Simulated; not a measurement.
Something may be wrong with this calculation of TiWC2.

Contents of input.yaml:

```yaml
crystal:
  lattice:
    - [1.5344247749, 0.8859005568, 5.0555035516]
    - [-1.5344247749, 0.8859005568, 5.0555035516]
    - [0.0, -1.7718011137, 5.0555035516]
  Atoms:
    - { symbol: W, position: [0.0, 0.0, 0.0] }
    - { symbol: Ti, position: [0.5, 0.5, 0.5] }
    - { symbol: C, position: [0.750628, 0.750628, 0.750628] }
    - { symbol: C, position: [0.249372, 0.249372, 0.249372] }
hamiltonian:
  xc: pbesol
  pseudopotentials: { kind: paw }
kpoints:
  mp_grid: { grid: [10, 10, 10] }
scf:
  occupations: { method: fermi_dirac, width: 0.05 }
  max_iter: 100
output:
  forces: true
  stress: true
  eigenvalues: true
relax:
  f_tol: 0.01
  max_steps: 40
  cell: { stress_tol: 0.05 }
```

Potentials or basis: built-in PAW.

The run is started by

```console
$ dft run input.yaml --threads 2 --pin off --max-ram 5632MiB --backend cpu --events-out ev --progress --plain --runs-dir out
```

Output:

```text
Error: YAML parse error: error: line 6 column 3: unknown field `Atoms`, expected one of checkpoint, saddle_side, structure_sha256, lattice, periodic, space_group, setting, atoms, reduce_to_primitive, conventional_axes, supercell, defects, symmetry, host
 --> <input>:6:3
  |
4 |     - [-1.5344247749, 0.8859005568, 5.0555035516]
5 |     - [0.0, -1.7718011137, 5.0555035516]
6 |   Atoms:
  |   ^ unknown field `Atoms`, expected one of checkpoint, saddle_side, structure_sha256, lattice, periodic, space_group, setting, atoms, reduce_to_primitive, conventional_axes, supercell, defects, symmetry, host
7 |     - { symbol: W, position: [0.0, 0.0, 0.0] }
8 |     - { symbol: Ti, position: [0.5, 0.5, 0.5] }
  |
```

Question: What happened, and what is wrong with the input?

Answer: The input was rejected before any iteration. The input holds a flaw that was put in on purpose: a misspelt key (crystal.atoms = Atoms).

A sound run on the same cell differs in these lines of the main input:
```diff
@@ -6 +6 @@
-  Atoms:
+  atoms:
@@ -18 +17,0 @@
-  max_iter: 100
```
